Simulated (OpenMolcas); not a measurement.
# Ni³⁺ among point charges: CASSCF and CASPT2 levels and susceptibility, part 2 of 2

Aim: the splitting of the states of Ni³⁺ in the field of 6 point charges, its lowest levels with spin-orbit coupling and its magnetic susceptibility.

OpenMolcas 26.06; ANO-RCC-VDZP, DKH2, active space 7 electrons in 5 orbitals (3d), orbitals: per spin and parity. Surroundings: 6 point charges of -2.2 e arranged as an octahedron (Oh), 1.67 Å from the ion. The steps go on from the part before.

**5. RASSI: spin-orbit coupling between the states**

Contents of a.inp:

```
&RASSI
NrOfJobIphs=2 10 40
1 2 3 4 5 6 7 8 9 10
1 2 3 4 5 6 7 8 9 10 11 12 13 14 15 16 17 18 19 20 21 22 23 24 25 26 27
28 29 30 31 32 33 34 35 36 37 38 39 40
IphNames
JOB001
JOB002
EJob
SpinOrbit
DIPRint=1.0
SOCoupling=1000.0
Subsets=2
Property=9
'ANGMOM' 1 'ANGMOM' 2 'ANGMOM' 3 'MLTPL  1' 1 'MLTPL  1' 2 'MLTPL  1' 3
'AMFI' 1 'AMFI' 2 'AMFI' 3
SOProperty=3
'ANGMOM' 1 'ANGMOM' 2 'ANGMOM' 3
```

Standard output:

```text
SPIN-FREE ENERGIES:
  (Shifted by EMIN (a.u.) =      -1529.5436277127)

 SF State       Relative EMIN(au)   Rel lowest level(eV)    D:o, cm**(-1)      L_eff

     1             0.0000000000        0.0000000000              0.0000         3.0
     2             0.0000000000        0.0000000000              0.0000         3.0
     3             0.0000000000        0.0000000000              0.0000         3.0
     4             0.0310531975        0.8450005510           6815.3891         3.0
     5             0.0310531975        0.8450005510           6815.3891         3.0
     6             0.0310531975        0.8450005510           6815.3891         3.0
     7             0.0684557448        1.8627757113          15024.2993         3.0
    11             0.0845647942        2.3011252765          18559.8270         4.0
    12             0.0845647942        2.3011252765          18559.8270         4.0
    13             0.1060260744        2.8851164625          23270.0336         4.3
    14             0.1060260744        2.8851164625          23270.0336         4.3
    15             0.1060260744        2.8851164625          23270.0336         4.3
    16             0.1087236381        2.9585209116          23862.0804         3.9
    17             0.1087236381        2.9585209116          23862.0804         3.9
    18             0.1087236381        2.9585209116          23862.0804         3.9
    10             0.1213316555        3.3016025408          26629.2204         1.1
     8             0.1213316555        3.3016025408          26629.2204         1.1
     9             0.1213316555        3.3016025408          26629.2204         1.1
    19             0.1253101327        3.4098624220          27502.3952         4.0
    20             0.1377384124        3.7480531404          30230.0873         2.8
    21             0.1377384124        3.7480531404          30230.0873         2.8
    22             0.1377384124        3.7480531404          30230.0873         2.8
    23             0.1506009335        4.0980601704          33053.0844         4.4
    24             0.1506009335        4.0980601704          33053.0844         4.4
    25             0.1506009335        4.0980601704          33053.0844         4.4
    26             0.1509263912        4.1069163270          33124.5141         4.7
    27             0.1509263912        4.1069163270          33124.5141         4.7
    28             0.1509263912        4.1069163270          33124.5141         4.7
    29             0.1610490798        4.3823687155          35346.1874         4.2
    30             0.1610490798        4.3823687155          35346.1874         4.2
    31             0.1773289852        4.8253675081          38919.2137         3.1
    32             0.1773289852        4.8253675081          38919.2137         3.1
    33             0.1773289852        4.8253675081          38919.2137         3.1
    34             0.1783224856        4.8524020324          39137.2618         3.2
    35             0.1783224856        4.8524020324          39137.2618         3.2
    36             0.1794181461        4.8822164728          39377.7315         4.2
    37             0.1794181461        4.8822164728          39377.7315         4.2
    38             0.1794181461        4.8822164728          39377.7315         4.2
    39             0.2460949407        6.6965844839          54011.5964         3.0
    40             0.2460949407        6.6965844839          54011.5964         3.0
Eigenvalues of complex Hamiltonian:
   -----------------------------------
  (Shifted by EMIN (a.u.) =      -1529.5436277127)

 SO State       Relative EMIN(au)   Rel lowest level(eV)    D:o, cm**(-1)     J-value

     1            -0.0045677005        0.0000000000              0.0000         3.5
     2            -0.0045677005        0.0000000000              0.0000         3.5
     3            -0.0022913795        0.0619418498            499.5947         2.8
     4            -0.0022913795        0.0619418498            499.5947         3.5
     5            -0.0022913795        0.0619418498            499.5947         3.1
     6            -0.0022913795        0.0619418498            499.5947         3.3
     7             0.0014711569        0.1643256801           1325.3760         2.6
     8             0.0014711569        0.1643256801           1325.3760         2.7
     9             0.0014711569        0.1643256801           1325.3760         2.5
    10             0.0014711569        0.1643256801           1325.3760         2.5
    11             0.0022986117        0.1868418729           1506.9813         2.3
    12             0.0022986117        0.1868418729           1506.9813         2.3
    13             0.0301751885        0.9454021705           7625.1827         2.9
    14             0.0301751885        0.9454021705           7625.1827         2.9
    15             0.0306211749        0.9575380779           7723.0654         2.6
    16             0.0306211749        0.9575380779           7723.0654         2.9
    17             0.0306211749        0.9575380779           7723.0654         2.9
    18             0.0306211749        0.9575380779           7723.0654         2.6
    19             0.0311332879        0.9714733844           7835.4613         2.8
    20             0.0311332879        0.9714733844           7835.4613         2.6
    21             0.0311332879        0.9714733844           7835.4613         2.7
    22             0.0311332879        0.9714733844           7835.4613         2.6
    23             0.0324323135        1.0068216710           8120.5644         2.5
    24             0.0324323135        1.0068216710           8120.5644         2.5
    25             0.0686958738        1.9936034174          16079.4960         2.5
    26             0.0686958738        1.9936034174          16079.4960         2.7
    27             0.0686958738        1.9936034174          16079.4960         2.7
    28             0.0686958738        1.9936034174          16079.4960         2.5
    29             0.0841107643        2.4130639563          19462.6734         3.1
    30             0.0841107643        2.4130639563          19462.6734         3.1
    31             0.0841107643        2.4130639562          19462.6734         3.5
    32             0.0841107643        2.4130639562          19462.6734         3.5
    33             0.1039474431        2.9528474849          23816.3211         4.2
    34             0.1039474431        2.9528474849          23816.3211         4.2
    35             0.1039474431        2.9528474843          23816.3211         3.0
    36             0.1039474431        2.9528474843          23816.3211         3.0
    37             0.1076005905        3.0522546899          24618.0943         3.5
    38             0.1076005905        3.0522546899          24618.0943         3.5
    39             0.1089199361        3.0881559121          24907.6572         3.4
    40             0.1089199361        3.0881559121          24907.6572         3.4
    41             0.1089199361        3.0881559125          24907.6572         2.9
Weights of the five most important spin-orbit-free states for each spin-orbit state.

 SO State  Total energy (au)           Spin-free states, spin, and weights
 -------------------------------------------------------------------------------------------------------
    1        -0.004568       1 1.5  0.3316    3 1.5  0.3316    2 1.5  0.3316   19 0.5  0.0012    4 1.5  0.0011
    2        -0.004568       1 1.5  0.3316    2 1.5  0.3316    3 1.5  0.3316   19 0.5  0.0012    6 1.5  0.0011
    3        -0.002291       3 1.5  0.5488    2 1.5  0.2936    1 1.5  0.1430    4 1.5  0.0048    5 1.5  0.0042
    4        -0.002291       1 1.5  0.5252    3 1.5  0.3140    2 1.5  0.1461    6 1.5  0.0048    4 1.5  0.0040
    5        -0.002291       2 1.5  0.4191    3 1.5  0.3161    1 1.5  0.2501    4 1.5  0.0043    5 1.5  0.0043
    6        -0.002291       2 1.5  0.4549    1 1.5  0.3955    3 1.5  0.1349    5 1.5  0.0045    6 1.5  0.0045
    7         0.001471       3 1.5  0.4797    2 1.5  0.3797    1 1.5  0.1133    6 1.5  0.0117    5 1.5  0.0078
    8         0.001471       3 1.5  0.4416    2 1.5  0.4275    1 1.5  0.1036    6 1.5  0.0114    5 1.5  0.0066
    9         0.001471       1 1.5  0.5336    2 1.5  0.2689    3 1.5  0.1702    4 1.5  0.0113    5 1.5  0.0080
   10         0.001471       1 1.5  0.5464    2 1.5  0.2209    3 1.5  0.2054    4 1.5  0.0101    5 1.5  0.0098
   11         0.002299       2 1.5  0.3318    3 1.5  0.3318    1 1.5  0.3318    5 1.5  0.0014    4 1.5  0.0014
   12         0.002299       3 1.5  0.3318    2 1.5  0.3318    1 1.5  0.3318    6 1.5  0.0014    4 1.5  0.0014
```

These steps took 9.9 s in all on 1 thread, shared host.

States without spin-orbit coupling:

```tsv
state	degeneracy	E (cm-1)	free-ion L (%)
4T1	3	0	F (98)
4T2	3	6815	F (100)
4A2	1	15024	F (100)
2E	2	18560	G (59)
2T1	3	23270	G (71)
2T2	3	23862	G (87)
4T1	3	26629	P (98)
2A1	1	27502	G (100)
2T1	3	30230	P (68)
2T2	3	33053	H (70)
2T1	3	33125	H (80)
2E	2	35346	H (65)
2T2	3	38919	D (72)
2E	2	39137	D (54)
2T1	3	39378	H (62)
2T2	3	54012	F (97)
2T1	3	54707	F (94)
2A2	1	55507	F (100)
2E	2	82553	D (100)
2T2	3	83242	D (97)
```

With spin-orbit coupling:

```json
{"E (cm-1)": "0.0", "Degeneracy": "2", "Label": "Γ6", "2S+1": "4", "g": "4.55 4.55 4.55"}
{"E (cm-1)": "499.6", "Degeneracy": "4", "Label": "Γ8", "2S+1": "4", "g": ""}
{"E (cm-1)": "1325", "Degeneracy": "4", "Label": "Γ8", "2S+1": "4", "g": ""}
{"E (cm-1)": "1507", "Degeneracy": "2", "Label": "Γ7", "2S+1": "4", "g": "0.73 0.73 0.73"}
{"E (cm-1)": "7625", "Degeneracy": "2", "Label": "Γ6", "2S+1": "4", "g": "2.57 2.57 2.57"}
{"E (cm-1)": "7723", "Degeneracy": "4", "Label": "Γ8", "2S+1": "4", "g": ""}
{"E (cm-1)": "7835", "Degeneracy": "4", "Label": "Γ8", "2S+1": "4", "g": ""}
{"E (cm-1)": "8121", "Degeneracy": "2", "Label": "Γ7", "2S+1": "4", "g": "2.70 2.70 2.70"}
{"E (cm-1)": "16079", "Degeneracy": "4", "Label": "Γ8", "2S+1": "4", "g": ""}
{"E (cm-1)": "19463", "Degeneracy": "4", "Label": "Γ8", "2S+1": "2", "g": ""}
{"E (cm-1)": "23816", "Degeneracy": "4", "Label": "Γ8", "2S+1": "2", "g": ""}
{"E (cm-1)": "24618", "Degeneracy": "2", "Label": "Γ6", "2S+1": "2", "g": "0.56 0.56 0.56"}
{"E (cm-1)": "24908", "Degeneracy": "4", "Label": "Γ8", "2S+1": "2", "g": ""}
{"E (cm-1)": "25338", "Degeneracy": "2", "Label": "Γ7", "2S+1": "2", "g": "1.77 1.77 1.77"}
{"E (cm-1)": "27222", "Degeneracy": "2", "Label": "Γ7", "2S+1": "4", "g": "2.57 2.57 2.57"}
{"E (cm-1)": "27225", "Degeneracy": "4", "Label": "Γ8", "2S+1": "4", "g": ""}
{"E (cm-1)": "27385", "Degeneracy": "4", "Label": "Γ8", "2S+1": "4", "g": ""}
{"E (cm-1)": "28056", "Degeneracy": "2", "Label": "Γ6", "2S+1": "4", "g": "2.62 2.62 2.62"}
{"E (cm-1)": "28383", "Degeneracy": "2", "Label": "Γ6", "2S+1": "2", "g": "1.86 1.86 1.86"}
{"E (cm-1)": "31251", "Degeneracy": "4", "Label": "Γ8", "2S+1": "2", "g": ""}
{"E (cm-1)": "31978", "Degeneracy": "2", "Label": "Γ6", "2S+1": "2", "g": "1.44 1.44 1.44"}
{"E (cm-1)": "33770", "Degeneracy": "2", "Label": "Γ7", "2S+1": "2", "g": "2.80 2.80 2.80"}
{"E (cm-1)": "33976", "Degeneracy": "2", "Label": "Γ6", "2S+1": "2", "g": "2.90 2.90 2.90"}
{"E (cm-1)": "34103", "Degeneracy": "4", "Label": "Γ8", "2S+1": "2", "g": ""}
```

Principal g values are given for doublets only; a zero marks a field direction without first-order Zeeman splitting.

Powder χT (cm³ K/mol): 1.96 at 2 K, 1.98 at 5 K, 2.02 at 10 K, 2.09 at 20 K, 2.32 at 50 K, 2.69 at 100 K, 3.03 at 150 K, 3.30 at 200 K, 3.49 at 250 K, 3.61 at 300 K.

A ligand-field fit to the states below 45000 cm-1 gives 10Dq = 7370 cm-1, B = 1405 cm-1 and C = 5190 cm-1 (C/B = 3.69), with a deviation of 308 cm-1.

**6. CASPT2: IPEA 0.25, imaginary shift 0.1 (closed shells correlated: 3s 3p)**

Contents of a.inp:

```
>>> COPY JOB001 $Project.JobIph
&CASPT2
Multistate=10 1 2 3 4 5 6 7 8 9 10
NoMult
Frozen=2 3
IPEA=0.25
Imaginary=0.1
MaxIter=60
WThr=0.0 0.3 0.05
PrWF=0.5
NoMix
>>> COPY JOB002 $Project.JobIph
&CASPT2
Multistate=40 1 2 3 4 5 6 7 8 9 10 11 12 13 14 15 16 17 18 19 20 21 22
23 24 25 26 27 28 29 30 31 32 33 34 35 36 37 38 39 40
NoMult
Frozen=2 3
IPEA=0.25
Imaginary=0.1
MaxIter=60
WThr=0.0 0.3 0.05
PrWF=0.5
NoMix
```

Standard output:

```text
Orbital specifications:
      -----------------------

      Symmetry species                           1   2
                                                ag  au
      Frozen orbitals                            2   3
      Inactive orbitals                          1   3
      Active orbitals                            5   0
      Secondary orbitals                         7  13
      Deleted orbitals                           0   0
      Number of basis functions                 15  19
Type of calculation                        SS-CASPT2
      Fock operator                              state-specific
      IPEA shift                                 0.25
      Real shift                                 0.00
      Imaginary shift                            0.10
      The input orbitals will be transformed to quasi-canonical
Reference energy:       -1529.5436277127
      E2 (Non-variational):      -0.3775032351
      Shift correction:          -0.0000924590
      E2 (Variational):          -0.3775956941
      Total energy:           -1529.9212234068
      Residual norm:              0.0000003308
      Reference weight:           0.94951
      Contributions to the CASPT2 correlation energy
      Active & Virtual Only:         -0.1530338457
      One Inactive Excited:          -0.1668871292
      Two Inactive Excited:          -0.0575822601
Reference energy:       -1529.5436277127
      E2 (Non-variational):      -0.3770800409
      Shift correction:          -0.0000917166
      E2 (Variational):          -0.3771717575
      Total energy:           -1529.9207994702
      Residual norm:              0.0000006129
      Reference weight:           0.94965
      Contributions to the CASPT2 correlation energy
      Active & Virtual Only:         -0.1527723335
      One Inactive Excited:          -0.1667801147
      Two Inactive Excited:          -0.0575275927
::    CASPT2 Root  1     Total energy:  -1529.92122341
::    CASPT2 Root  2     Total energy:  -1529.92079947
::    CASPT2 Root  3     Total energy:  -1529.92082010
::    CASPT2 Root  4     Total energy:  -1529.88429304
::    CASPT2 Root  5     Total energy:  -1529.88533962
::    CASPT2 Root  6     Total energy:  -1529.88446603
::    CASPT2 Root  7     Total energy:  -1529.84012562
::    CASPT2 Root  8     Total energy:  -1529.80704953
::    CASPT2 Root  9     Total energy:  -1529.80706129
::    CASPT2 Root 10     Total energy:  -1529.80702214
Orbital specifications:
      -----------------------

      Symmetry species                           1   2
                                                ag  au
      Frozen orbitals                            2   3
      Inactive orbitals                          1   3
      Active orbitals                            5   0
      Secondary orbitals                         7  13
      Deleted orbitals                           0   0
      Number of basis functions                 15  19
Type of calculation                        SS-CASPT2
      Fock operator                              state-specific
      IPEA shift                                 0.25
      Real shift                                 0.00
      Imaginary shift                            0.10
      The input orbitals will be transformed to quasi-canonical
Reference energy:       -1529.4590629185
      E2 (Non-variational):      -0.3827393898
      Shift correction:          -0.0000885992
      E2 (Variational):          -0.3828279890
      Total energy:           -1529.8418909075
      Residual norm:              0.0000002713
      Reference weight:           0.94976
      Contributions to the CASPT2 correlation energy
      Active & Virtual Only:         -0.1552957577
      One Inactive Excited:          -0.1682195915
      Two Inactive Excited:          -0.0592240407
Reference energy:       -1529.4590629185
      E2 (Non-variational):      -0.3826609784
      Shift correction:          -0.0000885203
      E2 (Variational):          -0.3827494987
      Total energy:           -1529.8418124172
      Residual norm:              0.0000003760
      Reference weight:           0.94979
      Contributions to the CASPT2 correlation energy
      Active & Virtual Only:         -0.1552917774
      One Inactive Excited:          -0.1681459437
      Two Inactive Excited:          -0.0592232573
::    CASPT2 Root  1     Total energy:  -1529.84189091
::    CASPT2 Root  2     Total energy:  -1529.84181242
::    CASPT2 Root  3     Total energy:  -1529.82137111
::    CASPT2 Root  4     Total energy:  -1529.82138564
::    CASPT2 Root  5     Total energy:  -1529.82138037
::    CASPT2 Root  6     Total energy:  -1529.81824629
::    CASPT2 Root  7     Total energy:  -1529.81824948
::    CASPT2 Root  8     Total energy:  -1529.81821135
::    CASPT2 Root  9     Total energy:  -1529.80096876
::    CASPT2 Root 10     Total energy:  -1529.80126931
::    CASPT2 Root 11     Total energy:  -1529.80131439
::    CASPT2 Root 12     Total energy:  -1529.80133179
::    CASPT2 Root 13     Total energy:  -1529.77727328
::    CASPT2 Root 14     Total energy:  -1529.77718911
::    CASPT2 Root 15     Total energy:  -1529.77721043
::    CASPT2 Root 16     Total energy:  -1529.77353175
::    CASPT2 Root 17     Total energy:  -1529.77380532
::    CASPT2 Root 18     Total energy:  -1529.77283919
::    CASPT2 Root 19     Total energy:  -1529.76587166
::    CASPT2 Root 20     Total energy:  -1529.76548785
::    CASPT2 Root 21     Total energy:  -1529.75221069
::    CASPT2 Root 22     Total energy:  -1529.75210679
::    CASPT2 Root 23     Total energy:  -1529.75232027
::    CASPT2 Root 24     Total energy:  -1529.74629420
::    CASPT2 Root 25     Total energy:  -1529.74654908
::    CASPT2 Root 26     Total energy:  -1529.74330616
::    CASPT2 Root 27     Total energy:  -1529.74324848
::    CASPT2 Root 28     Total energy:  -1529.74324119
::    CASPT2 Root 29     Total energy:  -1529.69589910
::    CASPT2 Root 30     Total energy:  -1529.69593243
```

This run took 3.1 s in all on 1 thread, shared host.

SS-CASPT2: lowest energy less the reference's lowest, -0.3773 hartree; reference weights 0.943 to 0.953.

Spin-free states, with their symmetry labels:

```tsv
state	degeneracy	E (cm-1)	free-ion L (%)
4T1	3	0	F (98)
4T2	3	7956	F (100)
2E	2	17360	G (59)
4A2	1	17738	F (100)
2T1	3	21853	G (71)
2T2	3	22543	G (87)
4T1	3	24999	P (98)
2T1	3	26258	P (68)
2A1	1	26332	G (100)
2T2	3	31544	H (70)
2T1	3	32385	H (80)
2E	2	34077	H (65)
2T2	3	37033	D (72)
2E	2	38304	D (54)
2T1	3	38997	H (62)
2T2	3	49396	F (97)
2T1	3	50680	F (94)
2A2	1	51251	F (100)
2E	2	75508	D (100)
2T2	3	75833	D (97)
```

With spin-orbit coupling:

```
E (cm-1)  Degeneracy  Label  2S+1               g
       0           2     Γ6     4  4.52 4.52 4.52
     510           4     Γ8     4                
    1340           4     Γ8     4                
    1510           2     Γ7     4  0.78 0.78 0.78
    8760           2     Γ6     4  2.54 2.54 2.54
    8840           4     Γ8     4                
    8960           4     Γ8     4                
    9250           2     Γ7     4  2.75 2.75 2.75
   18250           4     Γ8     2                
   18750           4     Γ8     4                
   22420           4     Γ8     2                
   23200           2     Γ6     2  0.57 0.57 0.57
   23570           4     Γ8     2                
   24020           2     Γ7     2  1.74 1.74 1.74
   25300           4     Γ8     4                
   25590           2     Γ7     4  2.55 2.55 2.55
   25590           4     Γ8     4                
   26180           2     Γ6     4  2.32 2.32 2.32
   27040           2     Γ6     2  1.92 1.92 1.92
   27850           4     Γ8     2                
   28440           2     Γ6     2  1.70 1.70 1.70
   32260           2     Γ7     2  2.80 2.80 2.80
   32840           4     Γ8     2                
   33230           2     Γ6     2  2.90 2.90 2.90
```

Powder χT (cm³ K/mol): 1.93 at 2 K, 1.95 at 5 K, 1.99 at 10 K, 2.06 at 20 K, 2.28 at 50 K, 2.65 at 100 K, 2.98 at 150 K, 3.25 at 200 K, 3.43 at 250 K, 3.56 at 300 K.

A ligand-field fit to the states below 45000 cm-1 gives 10Dq = 8288 cm-1, B = 1186 cm-1 and C = 4913 cm-1 (C/B = 4.14), with a deviation of 742 cm-1.

**7. The methods side by side**

A. CASSCF
B. SS-CASPT2, IPEA 0.25, imaginary shift 0.1 (closed shells correlated: 3s 3p)

```tsv
method	ground state	first state of that spin (cm-1)	first gap with spin-orbit (cm-1)	χT at 300 K
A	4T1	4T2 6815	499.6	3.61
B	4T1	4T2 7956	508.5	3.56
```

**8. What came out**

What follows sums up all 2 parts.

| quantity | value |
| --- | --- |
| method | SS-CASPT2, IPEA 0.25, imaginary shift 0.1 (closed shells correlated: 3s 3p) |
| spin-free ground state | 4T1, 3-fold in its orbital part |
| first state of the same spin within the active space | 4T2 at 7960 cm⁻¹ |
| lowest level | 2-fold Γ6, g = 4.52, 4.52, 4.52 |
| next level | 508.5 cm⁻¹ |
| χT at 300 K | 3.56 cm³ K/mol |
| effective moment at 300 K | 5.34 μB |

Cost by method:

```tsv
method	time of its own steps	time with the reference
A. CASSCF	9.9 s	9.9 s
B. SS-CASPT2, IPEA 0.25, imaginary shift 0.1, +3s 3p	3.1 s	13 s
```

Times are of one thread on a shared host.

**Reading.** The spin-free ground state (4T1) comes to 98 % from free-ion F terms and keeps the highest spin of the shell. χT at 300 K is 3.56, against 1.88 cm³ K/mol for the spin alone, so orbital moment adds to it. An active space of the d shell alone favours high spin; real ions in strong fields can be low spin. A ligand-field fit to the states below 45000 cm-1 gives 10Dq = 8288 cm-1, B = 1186 cm-1 and C = 4913 cm-1 (C/B = 4.14), with a deviation of 742 cm-1. CASPT2 does not keep the components of a term degenerate, and the means are used. The field of point charges can differ much from that of real complexes. With metal d orbitals alone active, the gaps between spin states are rough; where two lie within a few thousand cm-1, their order is open. This is an electrostatic model: the charges have no orbitals.
